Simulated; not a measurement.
# Cu²⁺ in [Ar] 3d9: an all-electron calculation

Aim: the levels, the sizes of the orbitals and the parts of the energy of the copper ion Cu2+.

Program: a radial shooting solver on a logarithmic mesh, Libxc functionals. Level of theory: scalar-relativistic Kohn-Sham, PBE, spin-unpolarised, spherical densities, finite nucleus. These are calculated values, not measurements, unless marked.

**1. The system**

```
element            : copper (Z = 29)
charge             : +2
electrons          : 27
configuration      : [Ar] 3d9
nuclear rms radius : 3.8823 fm
```

The outer shells:

Cu²⁺
```
[Ar] core
3d [↑↓][↑↓][↑↓][↑↓][↑ ]
```

**2. The calculation**

The run's settings:

```text
Z 29
configuration [Ar] 3d9
relativity scalar-relativistic
functional pbe,pbe
spin unpolarised
nucleus finite rms 3.8823 fm
c 137.035999084
```

**Question.** What will this run give?

The runs gave:

```
                        quantity                 value
                    total energy   -1653.75844 hartree
exchange-correlation share of it                4.04 %
                            −T/E                1.0149
          highest occupied level        3d, -29.628 eV
    most extended occupied level  3d, <r> = 0.922 bohr
 radius at density 0.001 e/bohr³             2.93 bohr
    maxima of the radial density                     3
         ionisation energy, NIST       36.84 (exp.) eV
```

The radial density shows 3 maxima for 3 occupied principal shells. Relativity lifts −T/E to 1.015. Minus the highest eigenvalue, 29.628 eV, is 80 % of the tabulated ionisation energy (36.84 eV); the potential of a semilocal functional falls off too fast, so its top eigenvalue is too shallow. Spin polarisation and multiplet splitting are left out.

**Sources of the measured values.**

From NIST: ionisation energy of Cu²⁺ 36.841 ± 0.012 eV.

The run behind this took 0.06 s (wall time) on one thread (processor not recorded).
